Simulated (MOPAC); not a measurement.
# MNDO run of C4H6O3 (propylene carbonate)

Aim: a geometry optimisation of C4H6O3 (propylene carbonate). 

The results are computed with MOPAC 23.2.5.

**What was measured.**

From CRC Handbook of Chemistry and Physics, for the gas at 298.15 K: heat of formation -139.2 kcal/mol.

How close the calculation comes is told at the end.

## (1) Starting point

C4H6O3: 13 atoms, total charge 0, spin state singlet. SMILES: `CC1COC(=O)O1`. The start is not the relaxed shape. The run starts from this shape.

Bond lengths: C1–C2 1.499 Å, C2–C3 1.530 Å, C3–O4 1.424 Å, O4–C5 1.360 Å, C5–O6 1.164 Å, C2–O7 1.431 Å, C5–O7 1.341 Å, C1–H8 1.100 Å, C1–H9 1.111 Å, C1–H10 1.090 Å, C2–H11 1.105 Å, C3–H12 1.087 Å, C3–H13 1.119 Å. Some angles: C1–C2–C3 114.3°, C1–C2–O7 109.4°, C3–C2–O7 102.9°, C2–C3–O4 104.9°, C3–O4–C5 109.9°, O4–C5–O6 123.3°, O4–C5–O7 110.6°, O6–C5–O7 126.1°, C2–O7–C5 111.4°, C1–C2–H11 109.3°.

## (2) A structure relaxation at MNDO

The input, run.mop:

```
mndo mullik gnorm=0.02 bonds disp charge=0 cycles=300 aux(precision=6) t=10m threads=1
C4H6O3 charge 0

C      0.118689 +1    -1.582801 +1     0.223943 +1
C      0.510247 +1    -0.140898 +1     0.340889 +1
C      0.393297 +1     0.650185 +1    -0.963913 +1
O     -0.647347 +1     1.592842 +1    -0.728704 +1
C     -1.080735 +1     1.492676 +1     0.555990 +1
O     -1.899965 +1     2.184475 +1     1.009329 +1
O     -0.409095 +1     0.531951 +1     1.206861 +1
H      0.814593 +1    -2.138098 +1    -0.422421 +1
H      0.103036 +1    -2.081012 +1     1.216744 +1
H     -0.875204 +1    -1.684883 +1    -0.210999 +1
H      1.515785 +1    -0.071755 +1     0.794120 +1
H      0.120834 +1     0.017891 +1    -1.805630 +1
H      1.313385 +1     1.241660 +1    -1.198238 +1
```

Started as:

```sh
$ mopac run.mop
```

run.out:

```text
MOPAC v23.2.5
MNDO CALCULATION RESULTS

 *  MNDO       - The MNDO Hamiltonian to be used
 *
 *
 *
 *                 CHARGE ON SYSTEM = 0
 *
 *
 *
 *  THREADS=1  - MULTI-THREADING NOT USED
 *  CYCLES=    - DO A MAXIMUM OF 300 STEPS
 *  GNORM      - EXIT WHEN GRADIENT NORM DROPS BELOW 0.020
 *  AUX        - OUTPUT AUXILIARY INFORMATION
 *  DISP       - PRINT DISPERSION AND HYDROGEN BOND ENERGIES
 *  BONDS      - FINAL BOND-ORDER MATRIX TO BE PRINTED
 *  MULLIK     - THE MULLIKEN ANALYSIS TO BE PERFORMED
mndo mullik gnorm=0.02 bonds disp charge=0 cycles=300 aux(precision=6) t=10m threads=1
 C4H6O3 charge 0

   ATOM   CHEMICAL          X               Y               Z
  NUMBER   SYMBOL      (ANGSTROMS)     (ANGSTROMS)     (ANGSTROMS)

     1       C          0.11868900  *  -1.58280100  *   0.22394300  *
     2       C          0.51024700  *  -0.14089800  *   0.34088900  *
     3       C          0.39329700  *   0.65018500  *  -0.96391300  *
     4       O         -0.64734700  *   1.59284200  *  -0.72870400  *
     5       C         -1.08073500  *   1.49267600  *   0.55599000  *
     6       O         -1.89996500  *   2.18447500  *   1.00932900  *
     7       O         -0.40909500  *   0.53195100  *   1.20686100  *
     8       H          0.81459300  *  -2.13809800  *  -0.42242100  *
     9       H          0.10303600  *  -2.08101200  *   1.21674400  *
    10       H         -0.87520400  *  -1.68488300  *  -0.21099900  *
    11       H          1.51578500  *  -0.07175500  *   0.79412000  *
    12       H          0.12083400  *   0.01789100  *  -1.80563000  *
    13       H          1.31338500  *   1.24166000  *  -1.19823800  *

          CARTESIAN COORDINATES

    NO.       ATOM           X           Y           Z

     1         C          0.1187     -1.5828      0.2239
     2         C          0.5102     -0.1409      0.3409
     3         C          0.3933      0.6502     -0.9639
     4         O         -0.6473      1.5928     -0.7287
     5         C         -1.0807      1.4927      0.5560
     6         O         -1.9000      2.1845      1.0093
     7         O         -0.4091      0.5320      1.2069
     8         H          0.8146     -2.1381     -0.4224
     9         H          0.1030     -2.0810      1.2167
    10         H         -0.8752     -1.6849     -0.2110
    11         H          1.5158     -0.0718      0.7941
    12         H          0.1208      0.0179     -1.8056
    13         H          1.3134      1.2417     -1.1982

           Empirical Formula: C4 H6 O3  =    13 atoms

      MOLECULAR POINT GROUP   :   C1

      RHF CALCULATION, NO. OF DOUBLY OCCUPIED LEVELS = 20

          Geometry optimization using EF

          DIAGONAL MATRIX USED AS START HESSIAN

 CYCLE:     1 TIME:   0.004 TIME LEFT: 10.00M  GRAD.:   229.514 HEAT: -123.5611
 CYCLE:     2 TIME:   0.008 TIME LEFT: 10.00M  GRAD.:   237.242 HEAT: -123.9886
 CYCLE:     3 TIME:   0.004 TIME LEFT: 10.00M  GRAD.:   115.921 HEAT: -127.9741
 CYCLE:     4 TIME:   0.004 TIME LEFT: 10.00M  GRAD.:   151.775 HEAT: -128.8017
 CYCLE:     5 TIME:   0.004 TIME LEFT: 10.00M  GRAD.:    66.641 HEAT: -131.0532
 CYCLE:     6 TIME:   0.004 TIME LEFT: 10.00M  GRAD.:    42.161 HEAT: -131.6871
 CYCLE:     7 TIME:   0.004 TIME LEFT: 10.00M  GRAD.:    28.063 HEAT: -131.9527
 CYCLE:     8 TIME:   0.004 TIME LEFT: 10.00M  GRAD.:    30.566 HEAT: -132.0274
 CYCLE:     9 TIME:   0.004 TIME LEFT: 10.00M  GRAD.:    24.486 HEAT: -132.0845
 CYCLE:    10 TIME:   0.004 TIME LEFT: 10.00M  GRAD.:    28.591 HEAT: -132.1412
 CYCLE:    11 TIME:   0.004 TIME LEFT: 10.00M  GRAD.:    26.317 HEAT: -132.1547
 CYCLE:    12 TIME:   0.000 TIME LEFT: 10.00M  GRAD.:    31.369 HEAT: -132.2111
 CYCLE:    13 TIME:   0.004 TIME LEFT: 10.00M  GRAD.:    19.270 HEAT: -132.2935
 CYCLE:    14 TIME:   0.004 TIME LEFT: 10.00M  GRAD.:    13.858 HEAT: -132.3724
 CYCLE:    15 TIME:   0.004 TIME LEFT: 10.00M  GRAD.:     8.983 HEAT: -132.3959
 CYCLE:    16 TIME:   0.004 TIME LEFT: 10.00M  GRAD.:     6.596 HEAT: -132.4200
 CYCLE:    17 TIME:   0.004 TIME LEFT: 10.00M  GRAD.:    11.839 HEAT: -132.4361
 CYCLE:    18 TIME:   0.004 TIME LEFT: 10.00M  GRAD.:     7.327 HEAT: -132.4702
 CYCLE:    19 TIME:   0.000 TIME LEFT: 10.00M  GRAD.:     8.678 HEAT: -132.4904
 CYCLE:    20 TIME:   0.004 TIME LEFT: 10.00M  GRAD.:     5.790 HEAT: -132.5131
 CYCLE:    21 TIME:   0.004 TIME LEFT: 10.00M  GRAD.:     6.627 HEAT: -132.5285
 CYCLE:    22 TIME:   0.000 TIME LEFT: 10.00M  GRAD.:     3.908 HEAT: -132.5511
 CYCLE:    23 TIME:   0.004 TIME LEFT: 10.00M  GRAD.:     4.803 HEAT: -132.5811
 CYCLE:    24 TIME:   0.004 TIME LEFT: 10.00M  GRAD.:     5.091 HEAT: -132.6028
 CYCLE:    25 TIME:   0.004 TIME LEFT: 10.00M  GRAD.:     5.407 HEAT: -132.6340
 CYCLE:    26 TIME:   0.000 TIME LEFT: 10.00M  GRAD.:     5.081 HEAT: -132.6706
 CYCLE:    27 TIME:   0.004 TIME LEFT: 10.00M  GRAD.:     6.030 HEAT: -132.6955
 CYCLE:    28 TIME:   0.004 TIME LEFT: 10.00M  GRAD.:     3.264 HEAT: -132.7186
 CYCLE:    29 TIME:   0.000 TIME LEFT: 10.00M  GRAD.:     3.247 HEAT: -132.7427
 CYCLE:    30 TIME:   0.004 TIME LEFT: 10.00M  GRAD.:     2.909 HEAT: -132.7563
 CYCLE:    31 TIME:   0.004 TIME LEFT: 10.00M  GRAD.:     1.987 HEAT: -132.7662
 CYCLE:    32 TIME:   0.000 TIME LEFT: 10.00M  GRAD.:     0.714 HEAT: -132.7688
 CYCLE:    33 TIME:   0.004 TIME LEFT: 10.00M  GRAD.:     0.968 HEAT: -132.7696
 CYCLE:    34 TIME:   0.004 TIME LEFT: 10.00M  GRAD.:     0.352 HEAT: -132.7700
 CYCLE:    35 TIME:   0.004 TIME LEFT: 10.00M  GRAD.:     0.143 HEAT: -132.7702
 CYCLE:    36 TIME:   0.000 TIME LEFT: 10.00M  GRAD.:     0.099 HEAT: -132.7703
 CYCLE:    37 TIME:   0.004 TIME LEFT: 10.00M  GRAD.:     0.069 HEAT: -132.7703
 CYCLE:    38 TIME:   0.004 TIME LEFT: 10.00M  GRAD.:     0.051 HEAT: -132.7703
 CYCLE:    39 TIME:   0.004 TIME LEFT: 10.00M  GRAD.:     0.147 HEAT: -132.7702
 CYCLE:    40 TIME:   0.000 TIME LEFT: 10.00M  GRAD.:     0.049 HEAT: -132.7703
 CYCLE:    41 TIME:   0.004 TIME LEFT: 10.00M  GRAD.:     0.043 HEAT: -132.7703
 CYCLE:    42 TIME:   0.004 TIME LEFT: 10.00M  GRAD.:     0.036 HEAT: -132.7703
 CYCLE:    43 TIME:   0.000 TIME LEFT: 10.00M  GRAD.:     0.037 HEAT: -132.7703
 CYCLE:    44 TIME:   0.004 TIME LEFT: 10.00M  GRAD.:     0.045 HEAT: -132.7703
 CYCLE:    45 TIME:   0.004 TIME LEFT: 10.00M  GRAD.:     0.040 HEAT: -132.7703
 CYCLE:    46 TIME:   0.000 TIME LEFT: 10.00M  GRAD.:     0.045 HEAT: -132.7703
 CYCLE:    47 TIME:   0.004 TIME LEFT: 10.00M  GRAD.:     0.039 HEAT: -132.7703
 CYCLE:    48 TIME:   0.004 TIME LEFT: 10.00M  GRAD.:     0.034 HEAT: -132.7703
 CYCLE:    49 TIME:   0.000 TIME LEFT: 10.00M  GRAD.:     0.033 HEAT: -132.7703
 CYCLE:    50 TIME:   0.004 TIME LEFT: 10.00M  GRAD.:     0.041 HEAT: -132.7703
 CYCLE:    51 TIME:   0.004 TIME LEFT: 10.00M  GRAD.:     0.035 HEAT: -132.7703
 CYCLE:    52 TIME:   0.000 TIME LEFT: 10.00M  GRAD.:     0.034 HEAT: -132.7703
 CYCLE:    53 TIME:   0.004 TIME LEFT: 10.00M  GRAD.:     0.034 HEAT: -132.7703
 CYCLE:    54 TIME:   0.004 TIME LEFT: 10.00M  GRAD.:     0.036 HEAT: -132.7703
 CYCLE:    55 TIME:   0.000 TIME LEFT: 10.00M  GRAD.:     0.040 HEAT: -132.7703
 CYCLE:    56 TIME:   0.004 TIME LEFT: 10.00M  GRAD.:     0.034 HEAT: -132.7703
 CYCLE:    57 TIME:   0.008 TIME LEFT: 10.00M  GRAD.:     0.902 HEAT: -132.7672
 CYCLE:    58 TIME:   0.004 TIME LEFT: 10.00M  GRAD.:     0.040 HEAT: -132.7703
 CYCLE:    59 TIME:   0.004 TIME LEFT: 10.00M  GRAD.:     0.065 HEAT: -132.7703
 CYCLE:    60 TIME:   0.000 TIME LEFT: 10.00M  GRAD.:     0.052 HEAT: -132.7703
 CYCLE:    61 TIME:   0.004 TIME LEFT: 10.00M  GRAD.:     0.036 HEAT: -132.7703
 CYCLE:    62 TIME:   0.004 TIME LEFT: 10.00M  GRAD.:     0.034 HEAT: -132.7703
 CYCLE:    63 TIME:   0.000 TIME LEFT: 10.00M  GRAD.:     0.034 HEAT: -132.7703
 CYCLE:    64 TIME:   0.004 TIME LEFT: 10.00M  GRAD.:     0.034 HEAT: -132.7703
 CYCLE:    65 TIME:   0.004 TIME LEFT: 10.00M  GRAD.:     0.053 HEAT: -132.7703
 CYCLE:    66 TIME:   0.004 TIME LEFT: 10.00M  GRAD.:     0.034 HEAT: -132.7703
 CYCLE:    67 TIME:   0.000 TIME LEFT: 10.00M  GRAD.:     0.047 HEAT: -132.7703
 CYCLE:    68 TIME:   0.004 TIME LEFT: 10.00M  GRAD.:     0.035 HEAT: -132.7703
 CYCLE:    69 TIME:   0.004 TIME LEFT: 10.00M  GRAD.:     0.034 HEAT: -132.7703

 HEAT OF FORMATION IS ESSENTIALLY STATIONARY

 -------------------------------------------------------------------------------
 mndo mullik gnorm=0.02 bonds disp charge=0 cycles=300 aux(precision=6) t=10m threads=1
 C4H6O3 charge 0

     GEOMETRY OPTIMISED USING EIGENVECTOR FOLLOWING (EF).
     SCF FIELD WAS ACHIEVED

                              MNDO CALCULATION

          FINAL HEAT OF FORMATION =       -132.77033 KCAL/MOL =    -555.51107 KJ/MOL

          TOTAL ENERGY            =     -36060.91643 KCAL/MOL = ELECTRONIC ENERGY + CORE-CORE REPULSION
          ENERGY OF ATOMS         =      35928.14610 KCAL/MOL
                              SUM =       -132.77033 KCAL/MOL
          DISPERSION ENERGY       =          0.00000 KCAL/MOL
                              SUM =       -132.77033 KCAL/MOL = FINAL HEAT OF FORMATION

          TOTAL ENERGY            =      -1563.74934 EV
          ELECTRONIC ENERGY       =      -5687.84962 EV
          CORE-CORE REPULSION     =       4124.10028 EV
          COSMO AREA              =        127.62 SQUARE ANGSTROMS
          COSMO VOLUME            =        115.69 CUBIC ANGSTROMS

          GRADIENT NORM           =          0.03407          =       0.00945 PER ATOM
          IONIZATION POTENTIAL    =         11.982563 EV
          HOMO LUMO ENERGIES (EV) =        -11.983  1.022
          NO. OF FILLED LEVELS    =         20
          MOLECULAR WEIGHT        =        102.0896         POINT GROUP:  C1

          MOLECULAR DIMENSIONS (Angstroms)

            Atom       Atom       Distance
            H     8    O     6     5.45454
            H    13    H     9     4.02844
            H    10    H    11     2.75735

          SCF CALCULATIONS        =         78

          WALL-CLOCK TIME         =      0.227 SECONDS
          COMPUTATION TIME        =      0.226 SECONDS

   ATOM   CHEMICAL          X               Y               Z
  NUMBER   SYMBOL      (ANGSTROMS)     (ANGSTROMS)     (ANGSTROMS)

     1       C          0.17716805  *  -1.67134875  *   0.24017834  *
     2       C          0.45633259  *  -0.15852779  *   0.35023943  *
     3       C          0.36792055  *   0.66357688  *  -0.99275211  *
     4       O         -0.59186526  *   1.66434875  *  -0.72418304  *
     5       C         -1.07769642  *   1.54277789  *   0.55004927  *
     6       O         -1.91491266  *   2.27336893  *   1.04442454  *
     7       O         -0.49080183  *   0.48499101  *   1.18955426  *
     8       H          0.93750701  *  -2.14028944  *  -0.41686161  *
     9       H          0.24275250  *  -2.15588038  *   1.23477891  *
    10       H         -0.82394187  *  -1.89064602  *  -0.18067097  *
    11       H          1.47481421  *  -0.02540196  *   0.80381939  *
    12       H          0.04179513  *   0.05641551  *  -1.86967519  *
    13       H          1.34489791  *   1.13498057  *  -1.25496282  *

                             CARTESIAN COORDINATES

   1    C        0.177168049    -1.671348746     0.240178341
   2    C        0.456332592    -0.158527785     0.350239433
   3    C        0.367920551     0.663576882    -0.992752113
   4    O       -0.591865264     1.664348745    -0.724183042
   5    C       -1.077696423     1.542777887     0.550049271
   6    O       -1.914912660     2.273368934     1.044424537
   7    O       -0.490801834     0.484991013     1.189554261
   8    H        0.937507010    -2.140289442    -0.416861606
   9    H        0.242752498    -2.155880382     1.234778907
  10    H       -0.823941874    -1.890646021    -0.180670968
  11    H        1.474814213    -0.025401959     0.803819395
  12    H        0.041795126     0.056415513    -1.869675188
  13    H        1.344897905     1.134980574    -1.254962819

           Empirical Formula: C4 H6 O3  =    13 atoms

      MOLECULAR POINT GROUP   :   C1

                  EIGENVALUES
 -48.04449 -41.67021 -40.97377 -34.70245 -29.06368 -24.27379 -22.96948 -18.60292
 -18.25716 -17.67393 -16.61808 -15.55948 -15.37567 -14.87612 -14.71254 -14.21758
 -13.31722 -12.30475 -12.01411 -11.98256   1.02208   2.11777   2.28280   2.56197
   2.96983   3.25683   3.34718   3.57186   3.65194   3.87774   4.57860   4.99290
   6.08239   7.31461

              NET ATOMIC CHARGES AND DIPOLE CONTRIBUTIONS

  ATOM NO.   TYPE          CHARGE      No. of ELECS.   s-Pop       p-Pop
    1          C           0.028587        3.9714     1.22215     2.74926
    2          C           0.068046        3.9320     1.24155     2.69040
    3          C           0.122982        3.8770     1.23960     2.63741
    4          O          -0.274876        6.2749     1.83080     4.44408
    5          C           0.450143        3.5499     1.20113     2.34873
    6          O          -0.286742        6.2867     1.88746     4.39929
    7          O          -0.271914        6.2719     1.83195     4.43996
    8          H           0.005680        0.9943     0.99432
    9          H           0.022114        0.9779     0.97789
   10          H           0.013517        0.9865     0.98648
   11          H           0.044251        0.9557     0.95575
   12          H           0.040131        0.9599     0.95987
   13          H           0.038080        0.9619     0.96192
 DIPOLE           X         Y         Z       TOTAL
 POINT-CHG.     2.686    -2.713    -1.597     4.138
 HYBRID         0.569    -0.360    -0.285     0.731
 SUM            3.255    -3.072    -1.882     4.855

          ATOMIC ORBITAL ELECTRON POPULATIONS

     Atom    s        px        py        pz
    1  C   1.22215   0.93070   0.87627   0.94229
    2  C   1.24155   0.88177   0.94284   0.86579
    3  C   1.23960   0.86785   0.84054   0.92902
    4  O   1.83080   1.55325   1.55754   1.33329
    5  C   1.20113   0.80122   0.78658   0.76092
    6  O   1.88746   1.27959   1.43219   1.68751
    7  O   1.83195   1.53598   1.42525   1.47873
    8  H   0.99432
    9  H   0.97789
   10  H   0.98648
   11  H   0.95575
   12  H   0.95987
   13  H   0.96192

          BONDING CONTRIBUTION OF EACH M.O.

  1.1226  1.0597  0.8527  1.4755  1.6129  1.8153  1.2679  1.7495  1.4005  1.3885
  1.4909  1.3028  1.7805  1.3367  1.8142  1.8344  1.9489  1.1507  0.8398  0.6084
 -2.0910 -1.8769 -2.1426 -1.9611 -1.9844 -2.0159 -1.9185 -1.9427 -1.9881 -1.9362
 -2.0641 -2.1472 -1.8771 -1.9067

            (VALENCIES)   BOND ORDERS

     1  C     (3.926)     9  H 0.977    10  H 0.977     8  H 0.976     2  C 0.960     7  O 0.012

     2  C     (3.869)     1  C 0.960    11  H 0.954     7  O 0.948     3  C 0.933     4  O 0.016     6  O 0.012
                          5  C 0.011

     3  C     (3.862)     4  O 0.959    12  H 0.956    13  H 0.956     2  C 0.933     7  O 0.016     6  O 0.012

     4  O     (2.153)     5  C 0.966     3  C 0.959     6  O 0.108     7  O 0.075     2  C 0.016    13  H 0.013
                         12  H 0.013

     5  C     (3.812)     6  O 1.838     7  O 0.971     4  O 0.966     2  C 0.011

     6  O     (2.084)     5  C 1.838     7  O 0.108     4  O 0.108     2  C 0.012     3  C 0.012

     7  O     (2.152)     5  C 0.971     2  C 0.948     6  O 0.108     4  O 0.075     3  C 0.016    11  H 0.013
                          1  C 0.012

     8  H     (1.000)     1  C 0.976

     9  H     (1.000)     1  C 0.977

    10  H     (1.000)     1  C 0.977

    11  H     (0.998)     2  C 0.954     7  O 0.013

    12  H     (0.998)     3  C 0.956     4  O 0.013    13  H 0.011

    13  H     (0.999)     3  C 0.956     4  O 0.013    12  H 0.011

           MULLIKEN POPULATION ANALYSIS

        MULLIKEN POPULATIONS AND CHARGES

      NO.  ATOM   POPULATION      CHARGE
        1    C     4.053667     -0.053667
        2    C     3.957295      0.042705
        3    C     3.923130      0.076870
        4    O     6.334787     -0.334787
        5    C     3.440862      0.559138
        6    O     6.328102     -0.328102
        7    O     6.330200     -0.330200
        8    H     0.965439      0.034561
        9    H     0.945090      0.054910
       10    H     0.955551      0.044449
       11    H     0.918355      0.081645
       12    H     0.922689      0.077311
       13    H     0.924833      0.075167

 *                    *
 * JOB ENDED NORMALLY *
 *                    *

 TOTAL JOB TIME:             0.23 SECONDS

 == MOPAC DONE ==
```

Wall time 0.24 s (1 thread of Arm Neoverse N1, shared host).

The path in brief:

```tsv
step	energy from the first frame kept (eV)	largest force (eV/Å)
0	0.0000	7.4126
3	-0.2273	4.4152
6	-0.3639	0.5455
9	-0.3721	0.6230
12	-0.3787	0.5548
15	-0.3842	0.1660
18	-0.3872	0.2637
21	-0.3898	0.0769
24	-0.3934	0.1176
27	-0.3971	0.0742
30	-0.3992	0.0416
33	-0.3993	0.0065
36	-0.3993	0.0012
39	-0.3993	0.0011
42	-0.3993	0.0009
45	-0.3993	0.0009
48	-0.3993	0.0010
51	-0.3993	0.0009
54	-0.3993	0.0009
57	-0.3993	0.0013
60	-0.3993	0.0008
63	-0.3993	0.0009
66	-0.3993	0.0012
68	-0.3993	0.0009
```

After the run. Bond lengths: C1–C2 1.542 Å, C2–C3 1.577 Å, C3–O4 1.412 Å, O4–C5 1.369 Å, C5–O6 1.216 Å, C2–O7 1.420 Å, C5–O7 1.368 Å, C1–H8 1.109 Å, C1–H9 1.108 Å, C1–H10 1.108 Å, C2–H11 1.123 Å, C3–H12 1.115 Å, C3–H13 1.116 Å. Some angles: C1–C2–C3 116.1°, C1–C2–O7 111.5°, C3–C2–O7 103.3°, C2–C3–O4 104.2°, C3–O4–C5 110.8°, O4–C5–O6 124.7°, O4–C5–O7 110.6°, O6–C5–O7 124.7°, C2–O7–C5 111.1°, C1–C2–H11 108.0°.

## (3) What came out

Level: MNDO.

| quantity | value |
| --- | --- |
| total energy at the end | -57.46673 Eh |
| dipole moment | 4.86 D |
| HOMO energy | -11.98 eV |
| LUMO energy | 1.02 eV |
| HOMO–LUMO gap | 13.01 eV |
| heat of formation | -132.8 kcal/mol |

**Reading.** At the final geometry: Bond lengths: C1–C2 1.542 Å, C2–C3 1.577 Å, C3–O4 1.412 Å, O4–C5 1.369 Å, C5–O6 1.216 Å, C2–O7 1.420 Å, C5–O7 1.368 Å, C1–H8 1.109 Å, C1–H9 1.108 Å, C1–H10 1.108 Å, C2–H11 1.123 Å, C3–H12 1.115 Å, C3–H13 1.116 Å. Some angles: C1–C2–C3 116.1°, C1–C2–O7 111.5°, C3–C2–O7 103.3°, C2–C3–O4 104.2°, C3–O4–C5 110.8°, O4–C5–O6 124.7°, O4–C5–O7 110.6°, O6–C5–O7 124.7°, C2–O7–C5 111.1°, C1–C2–H11 108.0°. The optimisation took 68 steps and changed the energy by -0.399 eV. Mulliken charges run from -0.33 on O4 to +0.56 on C5. The measured heat of formation at 298 K is -139.2 kcal/mol (CRC Handbook of Chemistry and Physics); the method is off by +6.5 kcal/mol.
